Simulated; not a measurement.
# AsH2+ (triplet): one geometry, many settings at scale of all distances = 1.099

Aim: run AsH2+ (triplet) at one geometry under a spread of methods and options, and see what each costs and gives.

Program: an electronic-structure code, Gaussian basis. Level of theory: the settings change from run to run. These are calculated values, not measurements.

15 further runs of the same task are left out: 9 that didn't finish, 6 set aside as unsound or not needed.

### 1 The geometry

The geometry derives from a PBE0/def2-TZVP stationary point (not a proven minimum). All distances are scaled together. No spin-orbit coupling is included. The filled d shell of As may be among the frozen orbitals whatever the setting's name suggests; the logs give the count.

3 atoms, charge 1, spin multiplicity 3.

Atoms are counted from 1 here; the program's logs count them from 0.

Bond lengths: As1–H2 1.661 Å, As1–H3 1.661 Å. Angles: H2–As1–H3 122.3°.

### 2 BCCD on UHF/def2-mTZVP

Input file in.yaml:

```yaml
crystal:
  periodic: [false, false, false]
  atoms:
    - {symbol: As, position_ang: [0.000000, -0.020989, 0.000000]}
    - {symbol: H, position_ang: [0.000000, 0.780067, -1.455088]}
    - {symbol: H, position_ang: [0.000000, 0.780067, 1.455088]}
basis:
  gaussian: {orbitals: def2-mTZVP}
total_charge: 1
magnetization: {spin_polarized: true, initial_magnetization: 2}
correlation: {method: bccd, electrons: outside_noble_gas}
```

Command:

```sh
> dft run in.yaml --threads 1 --pin off --events-out ev --progress --plain --max-ram 2393MiB
```

The log of the run:

```text
Functional definition: HF
  name "HF"
  cite "Fock, Z. Phys. 61, 126 (1930) doi:10.1007/BF01340294"
  parent pbe
  exchange = exact_x
  correlation = 0
447 factors; integrals over basis functions are off by at most 3.6e-4 eV
mean field evaluation 1: about -60816.3326 eV, gradient 7.1e0 eV
mean field evaluation 2: about -60816.3324 eV, gradient 7.1e0 eV
mean field evaluation 4: about -60816.7655 eV, gradient 1.3e0 eV
mean field evaluation 8: about -60816.7865 eV, gradient 1.2e-3 eV
mean field evaluation 16: about -60816.7868 eV, gradient 2.8e-2 eV
mean field -60816.78651572 eV, -2234.9756813542 hartree, gradient 8.5e-7 eV, S^2 2.005546; 1 other end points of the search recorded, 0 dependent functions left out
14 core orbitals not correlated: weight in the atoms' cores, before any rotation towards them, 1.000 or more for the frozen orbitals, at most 0.000 for the correlated occupied ones
reference -60816.78651572 eV, -2234.9756813542 hartree; 4, 2 occupied and 24, 26 virtual orbitals, 447 factors
second order -1.93280766 eV of doubles, -0.00000000 eV of singles
cycle   1  -2.34803324 eV  change   -4.2e-1 eV  update   5.8e-2
cycle   2  -2.54566777 eV  change   -2.0e-1 eV  update   2.5e-2
cycle   3  -2.55721052 eV  change   -1.2e-2 eV  update   7.3e-3
cycle   4  -2.55770267 eV  change   -4.9e-4 eV  update   2.5e-3
cycle   5  -2.55746089 eV  change    2.4e-4 eV  update   8.7e-4
cycle   6  -2.55729400 eV  change    1.7e-4 eV  update   2.3e-4
cycle   7  -2.55735900 eV  change   -6.5e-5 eV  update   7.8e-5
cycle   8  -2.55736397 eV  change   -5.0e-6 eV  update   3.1e-5
cycle   9  -2.55734025 eV  change    2.4e-5 eV  update   1.2e-5
cycle  10  -2.55734857 eV  change   -8.3e-6 eV  update   3.9e-6
cycle  11  -2.55734855 eV  change    1.9e-8 eV  update   1.5e-6
Total energy: -60819.34386427 eV, -2235.0696621801 hartree
```

Run time: 0.54 s. Hardware: 1 thread of Intel Xeon 6975P-C, shared host.

From the report: ⟨S²⟩ of the determinant 2.006 (pure triplet: 2.00); correlation -2.5573 eV; largest double amplitude 0.07.

### 3 BCCD(T) on UHF/def2-mTZVP

in.yaml: that of step 2 with these lines changed.

```diff
@@ -10,2 +10,2 @@
 magnetization: {spin_polarized: true, initial_magnetization: 2}
-correlation: {method: bccd, electrons: outside_noble_gas}
+correlation: {method: bccd_t, electrons: outside_noble_gas}
```

The command is unchanged.

The log of the run, cut to the lines that bear on the results:

```text
Functional definition: HF
  name "HF"
  cite "Fock, Z. Phys. 61, 126 (1930) doi:10.1007/BF01340294"
  parent pbe
[...]
447 factors; integrals over basis functions are off by at most 3.6e-4 eV
[...]
mean field -60816.78651572 eV, -2234.9756813542 hartree, gradient 8.5e-7 eV, S^2 2.005546; 1 other end points of the search recorded, 0 dependent functions left out
14 core orbitals not correlated: weight in the atoms' cores, before any rotation towards them, 1.000 or more for the frozen orbitals, at most 0.000 for the correlated occupied ones
reference -60816.78651572 eV, -2234.9756813542 hartree; 4, 2 occupied and 24, 26 virtual orbitals, 447 factors
second order -1.93280766 eV of doubles, -0.00000000 eV of singles
cycle   1  -2.34803324 eV  change   -4.2e-1 eV  update   5.8e-2
[...]
cycle  11  -2.55734855 eV  change    1.9e-8 eV  update   1.5e-6
perturbative correction -0.07065191 eV, -0.0025964098 hartree
Total energy: -60819.41451618 eV, -2235.0722585899 hartree
```

Run time: 0.57 s. Hardware: 1 thread of Intel Xeon 6975P-C, shared host.

From the report: ⟨S²⟩ of the determinant 2.006 (pure triplet: 2.00); correlation -2.6280 eV; largest double amplitude 0.07.

### 4 NEVPT2(2,10)/cc-pVDZ

Input file in.yaml:

```yaml
crystal:
  periodic: [false, false, false]
  atoms:
    - {symbol: As, position_ang: [0.000000, -0.020989, 0.000000]}
    - {symbol: H, position_ang: [0.000000, 0.780067, -1.455088]}
    - {symbol: H, position_ang: [0.000000, 0.780067, 1.455088]}
basis:
  gaussian: {orbitals: cc-pVDZ}
total_charge: 1
magnetization: {spin_polarized: false, initial_magnetization: 2}
correlation: {method: sc_nevpt2, electrons: outside_noble_gas, active_space: {window: {electrons: 2, orbitals: 10}, states: [{multiplicity: 3, weights: [1, 0.5, 1]}]}}
scf: {lower_state_search: off}
```

Same command.

The log of the run, cut to the lines that bear on the results:

```text
Functional definition: HF
  name "HF"
  cite "Fock, Z. Phys. 61, 126 (1930) doi:10.1007/BF01340294"
  parent pbe
[...]
694 factors; integrals over basis functions are off by at most 1.7e-7 eV
[...]
mean field -60816.12003335 eV, -2234.9511885789 hartree, gradient 1.5e-6 eV, S^2 2.000000; 0 other end points of the search recorded, 0 dependent functions left out
reference -60816.12003335 eV, -2234.9511885789 hartree; 18, 16 occupied and 19, 21 virtual orbitals, 694 factors
state -60816.16881426 eV, -2234.9529812444 hartree
state -60811.13511549 eV, -2234.7679962264 hartree
state -60809.54249050 eV, -2234.7094683375 hartree
state -60816.16881426 eV, -2234.9529812444 hartree; corrected -60818.19089015 eV, -2235.0272911625 hartree
state -60811.13511549 eV, -2234.7679962264 hartree; corrected -60813.48308233 eV, -2234.8542824162 hartree
state -60809.54249050 eV, -2234.7094683375 hartree; corrected -60811.67120143 eV, -2234.7876970214 hartree
Total energy: -60814.64145310 eV, -2234.8968517568 hartree
Checks for a lower state left out: stability, starts, cluster_reference, orbital_swaps, neighbouring_geometries, increment
```

Run time: 2.4 s. Hardware: 1 thread of Intel Xeon 6975P-C, shared host.

From the report: 22 determinants; active occupations (of the averaged states) 1.00, 0.40, 0.40, 0.20, 0.00, 0.00, 0.00, 0.00, 0.00, 0.00.

### 5 BCCD(T) on UHF/cc-pVTZ-DK

Input file in.yaml:

```yaml
crystal:
  periodic: [false, false, false]
  atoms:
    - {symbol: As, position_ang: [0.000000, -0.020989, 0.000000]}
    - {symbol: H, position_ang: [0.000000, 0.780067, -1.455088]}
    - {symbol: H, position_ang: [0.000000, 0.780067, 1.455088]}
basis:
  gaussian: {orbitals: cc-pVTZ-DK}
total_charge: 1
magnetization: {spin_polarized: true, initial_magnetization: 2}
correlation: {method: bccd_t, electrons: outside_noble_gas, diis_vectors: 12}
scf: {lower_state_search: off}
output: {forces: true}
```

The command is unchanged.

The log of the run, cut to the lines that bear on the results:

```text
Functional definition: HF
  name "HF"
  cite "Fock, Z. Phys. 61, 126 (1930) doi:10.1007/BF01340294"
  parent pbe
[...]
432 factors; integrals over basis functions are off by at most 1.1e-3 eV
[...]
mean field -61492.71754106 eV, -2259.8156883730 hartree, gradient 1.9e-6 eV, S^2 2.009194; 0 other end points of the search recorded, 0 dependent functions left out
14 core orbitals not correlated: weight in the atoms' cores, before any rotation towards them, 1.000 or more for the frozen orbitals, at most 0.000 for the correlated occupied ones
reference -61492.71754106 eV, -2259.8156883730 hartree; 4, 2 occupied and 53, 55 virtual orbitals, 432 factors
second order -2.62156061 eV of doubles, -0.00000000 eV of singles
cycle   1  -3.06035652 eV  change   -4.4e-1 eV  update   5.6e-2
[...]
cycle  12  -3.25555041 eV  change    1.4e-6 eV  update   7.3e-7
perturbative correction -0.10821304 eV, -0.0039767558 hartree
[...]
Total energy: -61496.08130451 eV, -2259.9393043997 hartree
Relativity: scalar
Atom 0 at     0.000000    -0.020989     0.000000 Å, force     0.000000     1.682595    -0.000000 eV/Å
Atom 1 at     0.000000     0.780067    -1.455088 Å, force    -0.000000    -0.841298     1.631582 eV/Å
Atom 2 at     0.000000     0.780067     1.455088 Å, force    -0.000000    -0.841298    -1.631582 eV/Å
Dipole moment:     0.000000     0.172392     0.000000 e Å
Checks for a lower state left out: starts, cluster_reference, orbital_swaps, neighbouring_geometries, increment
```

Run time: 4.1 s. Hardware: 1 thread of Intel Xeon 6975P-C, shared host; peak memory 0.33 GiB.

From the report: ⟨S²⟩ of the determinant 2.009 (pure triplet: 2.00); correlation -3.3638 eV; largest double amplitude 0.07.

### 6 BCCD on UHF/def2-TZVP

Input file in.yaml:

```yaml
crystal:
  periodic: [false, false, false]
  atoms:
    - {symbol: As, position_ang: [0.000000, -0.020989, 0.000000]}
    - {symbol: H, position_ang: [0.000000, 0.780067, -1.455088]}
    - {symbol: H, position_ang: [0.000000, 0.780067, 1.455088]}
basis:
  gaussian: {orbitals: def2-TZVP}
total_charge: 1
magnetization: {spin_polarized: true, initial_magnetization: 2}
correlation: {method: bccd, electrons: outside_noble_gas}
```

Launched as before.

The log of the run, cut to the lines that bear on the results:

```text
Functional definition: HF
  name "HF"
  cite "Fock, Z. Phys. 61, 126 (1930) doi:10.1007/BF01340294"
  parent pbe
[...]
424 factors; integrals over basis functions are off by at most 1.2e-3 eV
[...]
mean field -60817.04336807 eV, -2234.9851205041 hartree, gradient 1.4e-6 eV, S^2 2.007706; 0 other end points of the search recorded, 0 dependent functions left out
14 core orbitals not correlated: weight in the atoms' cores, before any rotation towards them, 1.000 or more for the frozen orbitals, at most 0.000 for the correlated occupied ones
reference -60817.04336807 eV, -2234.9851205041 hartree; 4, 2 occupied and 42, 44 virtual orbitals, 424 factors
second order -2.51299923 eV of doubles, -0.00000000 eV of singles
cycle   1  -2.96107578 eV  change   -4.5e-1 eV  update   5.6e-2
[...]
cycle  11  -3.15568585 eV  change    7.6e-7 eV  update   1.4e-6
Total energy: -60820.19905393 eV, -2235.1010898203 hartree
```

Run time: 0.9 s. Hardware: 1 thread of Intel Xeon 6975P-C, shared host.

From the report: ⟨S²⟩ of the determinant 2.008 (pure triplet: 2.00); correlation -3.1557 eV; largest double amplitude 0.07.

### 7 NEVPT4(SD)(2,4)/cc-pVDZ

Input file in.yaml:

```yaml
crystal:
  periodic: [false, false, false]
  atoms:
    - {symbol: As, position_ang: [0.000000, -0.020989, 0.000000]}
    - {symbol: H, position_ang: [0.000000, 0.780067, -1.455088]}
    - {symbol: H, position_ang: [0.000000, 0.780067, 1.455088]}
basis:
  gaussian: {orbitals: cc-pVDZ}
total_charge: 1
magnetization: {spin_polarized: false, initial_magnetization: 2}
correlation: {method: fic_nevpt4_sd, electrons: outside_noble_gas, active_space: {window: {electrons: 2, orbitals: 4}}}
```

Same command.

The log of the run:

```text
Functional definition: HF
  name "HF"
  cite "Fock, Z. Phys. 61, 126 (1930) doi:10.1007/BF01340294"
  parent pbe
  exchange = exact_x
  correlation = 0
417 factors; integrals over basis functions are off by at most 9.1e-4 eV
mean field evaluation 1: about -60815.7465 eV, gradient 6.7e0 eV
mean field evaluation 2: about -60815.7482 eV, gradient 6.7e0 eV
mean field evaluation 4: about -60816.1149 eV, gradient 5.0e-1 eV
mean field evaluation 8: about -60816.1200 eV, gradient 6.2e-6 eV
mean field -60816.11999803 eV, -2234.9511872810 hartree, gradient 2.5e-6 eV, S^2 2.000000; 0 other end points of the search recorded, 0 dependent functions left out
reference -60816.11999803 eV, -2234.9511872810 hartree; 18, 16 occupied and 19, 21 virtual orbitals, 417 factors
state -60816.21493170 eV, -2234.9546760291 hartree
state -60816.21493170 eV, -2234.9546760291 hartree; corrected -60818.88103072 eV, -2235.0526533609 hartree
Total energy: -60818.88103072 eV, -2235.0526533609 hartree
```

Wall time 0.69 s (1 thread of Intel Xeon 6975P-C, shared host).

From the report: 8 determinants; active occupations 1.00, 1.00, 0.00, 0.00.

### 8 CCSDT/6-31G*

Input file in.yaml:

```yaml
crystal:
  periodic: [false, false, false]
  atoms:
    - {symbol: As, position_ang: [0.000000, -0.020989, 0.000000]}
    - {symbol: H, position_ang: [0.000000, 0.780067, -1.455088]}
    - {symbol: H, position_ang: [0.000000, 0.780067, 1.455088]}
basis:
  gaussian: {orbitals: "6-31G*"}
total_charge: 1
magnetization: {spin_polarized: true, initial_magnetization: 2}
hamiltonian: {xc: {name: r2SCAN}}
correlation: {method: ccsdt, electrons: outside_noble_gas}
accuracy: high
```

Launched as before.

The log of the run, cut to the lines that bear on the results:

```text
Functional definition: r2SCAN
  name "r2SCAN"
  cite "Furness, Kaplan, Ning, Perdew & Sun, J. Phys. Chem. Lett. 11, 8208 (2020) doi:10.1021/acs.jpclett.0c02405"
  cite "Furness, Kaplan, Ning, Perdew & Sun, J. Phys. Chem. Lett. 11, 9248 (2020) doi:10.1021/acs.jpclett.0c03077"
  parent r2scan
[...]
621 factors; integrals over basis functions are off by at most 3.9e-9 eV
[...]
mean field -60853.90175794 eV, -2236.3396413481 hartree, gradient 2.1e-8 eV, S^2 2.003173; 0 other end points of the search recorded, 0 dependent functions left out
14 core orbitals not correlated: weight in the atoms' cores, before any rotation towards them, 1.000 or more for the frozen orbitals, at most 0.000 for the correlated occupied ones
reference -60808.49360450 eV, -2234.6709224880 hartree; 4, 2 occupied and 21, 23 virtual orbitals, 621 factors
second order -1.95809467 eV of doubles, -0.14650487 eV of singles
cycle   1  -2.47268350 eV  change   -3.7e-1 eV  update   5.5e-2
[...]
cycle  22  -2.72422667 eV  change   5.9e-10 eV  update  5.7e-10
Total energy: -60811.21783117 eV, -2234.7710359715 hartree
```

It took 3.4 s on 1 thread of Intel Xeon 6975P-C, shared host.

From the report: ⟨S²⟩ of the determinant 2.003 (pure triplet: 2.00); correlation -2.7242 eV; T1 0.017; largest double amplitude 0.09. The orbitals are Kohn-Sham ones, so correlation energy and T1 don't compare with those on Hartree-Fock orbitals.

### 9 BCCD/6-31G*

in.yaml: that of step 8 with these lines changed.

```diff
@@ -10,4 +10,3 @@
 magnetization: {spin_polarized: true, initial_magnetization: 2}
-hamiltonian: {xc: {name: r2SCAN}}
-correlation: {method: ccsdt, electrons: outside_noble_gas}
-accuracy: high
+hamiltonian: {xc: {name: B3LYP}}
+correlation: {method: bccd, electrons: valence, diis_vectors: 4}
```

Launched as before.

The log of the run, cut to the lines that bear on the results:

```text
Functional definition: B3LYP
  name "B3LYP"
  cite "Stephens, Devlin, Chabalowski & Frisch, J. Phys. Chem. 98, 11623 (1994) doi:10.1021/j100096a001"
  cite "Becke, Phys. Rev. A 38, 3098 (1988) doi:10.1103/PhysRevA.38.3098"
  cite "Lee, Yang & Parr, Phys. Rev. B 37, 785 (1988) doi:10.1103/PhysRevB.37.785"
  cite "Vosko, Wilk & Nusair, Can. J. Phys. 58, 1200 (1980) doi:10.1139/p80-159"
[...]
395 factors; integrals over basis functions are off by at most 6.7e-4 eV
[...]
mean field -60855.53558858 eV, -2236.3996835169 hartree, gradient 3.4e-6 eV, S^2 2.001661; 0 other end points of the search recorded, 0 dependent functions left out
9 core orbitals not correlated: weight in the atoms' cores, before any rotation towards them, 1.000 or more for the frozen orbitals, at most 0.000 for the correlated occupied ones
reference -60808.46809200 eV, -2234.6699849210 hartree; 9, 7 occupied and 21, 23 virtual orbitals, 395 factors
second order -6.49809205 eV of doubles, -0.28908711 eV of singles
cycle   1  -6.53463331 eV  change    2.5e-1 eV  update   6.1e-2
[...]
cycle  10  -6.81528616 eV  change    5.6e-6 eV  update   1.4e-5
Total energy: -60815.28337816 eV, -2234.9204420678 hartree
```

Wall time 0.93 s (1 thread of Intel Xeon 6975P-C, shared host).

From the report: ⟨S²⟩ of the determinant 2.002 (pure triplet: 2.00); correlation -6.8153 eV; largest double amplitude 0.08.

### 10 HF/def2-TZVP

in.yaml: that of step 9 with these lines changed.

```diff
@@ -7,6 +7,6 @@
 basis:
-  gaussian: {orbitals: "6-31G*"}
+  gaussian: {orbitals: def2-TZVP}
 total_charge: 1
 magnetization: {spin_polarized: true, initial_magnetization: 2}
-hamiltonian: {xc: {name: B3LYP}}
-correlation: {method: bccd, electrons: valence, diis_vectors: 4}
+hamiltonian: {xc: hf}
+output: {forces: true, orbitals: {seedname: orbitals}}
```

Same command.

The log of the run, cut to the lines that bear on the results:

```text
Functional definition: HF
  name "HF"
  cite "Fock, Z. Phys. 61, 126 (1930) doi:10.1007/BF01340294"
  parent pbe
[...]
424 factors; integrals over basis functions are off by at most 1.2e-3 eV
[...]
mean field -60817.04336807 eV, -2234.9851205041 hartree, gradient 2.1e-5 eV, S^2 2.007706; 0 other end points of the search recorded, 0 dependent functions left out
[...]
reference -60817.04336807 eV, -2234.9851205041 hartree; 18, 16 occupied and 42, 44 virtual orbitals, 424 factors
Total energy: -60817.04336807 eV, -2234.9851205041 hartree
Atom 0 at     0.000000    -0.020989     0.000000 Å, force     0.000000     2.174926    -0.000000 eV/Å
Atom 1 at     0.000000     0.780067    -1.455088 Å, force     0.000000    -1.087463     2.108200 eV/Å
Atom 2 at     0.000000     0.780067     1.455088 Å, force     0.000000    -1.087463    -2.108200 eV/Å
Dipole moment:    -0.000000     0.163953    -0.000000 e Å
```

Run time: 0.36 s. Hardware: 1 thread of Intel Xeon 6975P-C, shared host.

From the report: ⟨S²⟩ of the determinant 2.008 (pure triplet: 2.00).

### 11 The runs in one table

Where basis and cores are those of an earlier FCI/cc-pVDZ run (-60819.0021 eV), and the state is the same kind, the miss against it is given.

| level | correlated | functions | energy (eV) | from FCI (meV) | time |
| --- | --- | --- | --- | --- | --- |
| BCCD on UHF/def2-mTZVP | outside noble gas | 42 | -60819.3439 |  | 0.54 s |
| BCCD(T) on UHF/def2-mTZVP | outside noble gas | 42 | -60819.4145 |  | 0.57 s |
| NEVPT2(2,10)/cc-pVDZ (mean of several states) | outside noble gas | 37 | -60814.6415 |  | 2.4 s |
| BCCD(T) on UHF/cc-pVTZ-DK | outside noble gas | 71 | -61496.0813 |  | 4.1 s |
| BCCD on UHF/def2-TZVP | outside noble gas | 60 | -60820.1991 |  | 0.9 s |
| NEVPT4(SD)(2,4)/cc-pVDZ | outside noble gas | 37 | -60818.8810 | 121.1 | 0.69 s |
| CCSDT/6-31G* (on r2SCAN orbitals) | outside noble gas | 39 | -60811.2178 |  | 3.4 s |
| BCCD/6-31G* (on B3LYP orbitals) | valence | 39 | -60815.2834 |  | 0.93 s |
| HF/def2-TZVP |  | 60 | -60817.0434 |  | 0.36 s |

### 12 Summary of results

| quantity | value |
| --- | --- |
| runs | 9 |
| quickest | HF/def2-TZVP, 0.36 s |
| slowest | BCCD(T) on UHF/cc-pVTZ-DK, 4.1 s |

**Reading.** Total energies in different bases, with other cores or another treatment of relativity can't be set against each other. BCCD(T) on UHF/cc-pVTZ-DK took 11 times as long as HF/def2-TZVP; the jobs differ in more than the method.
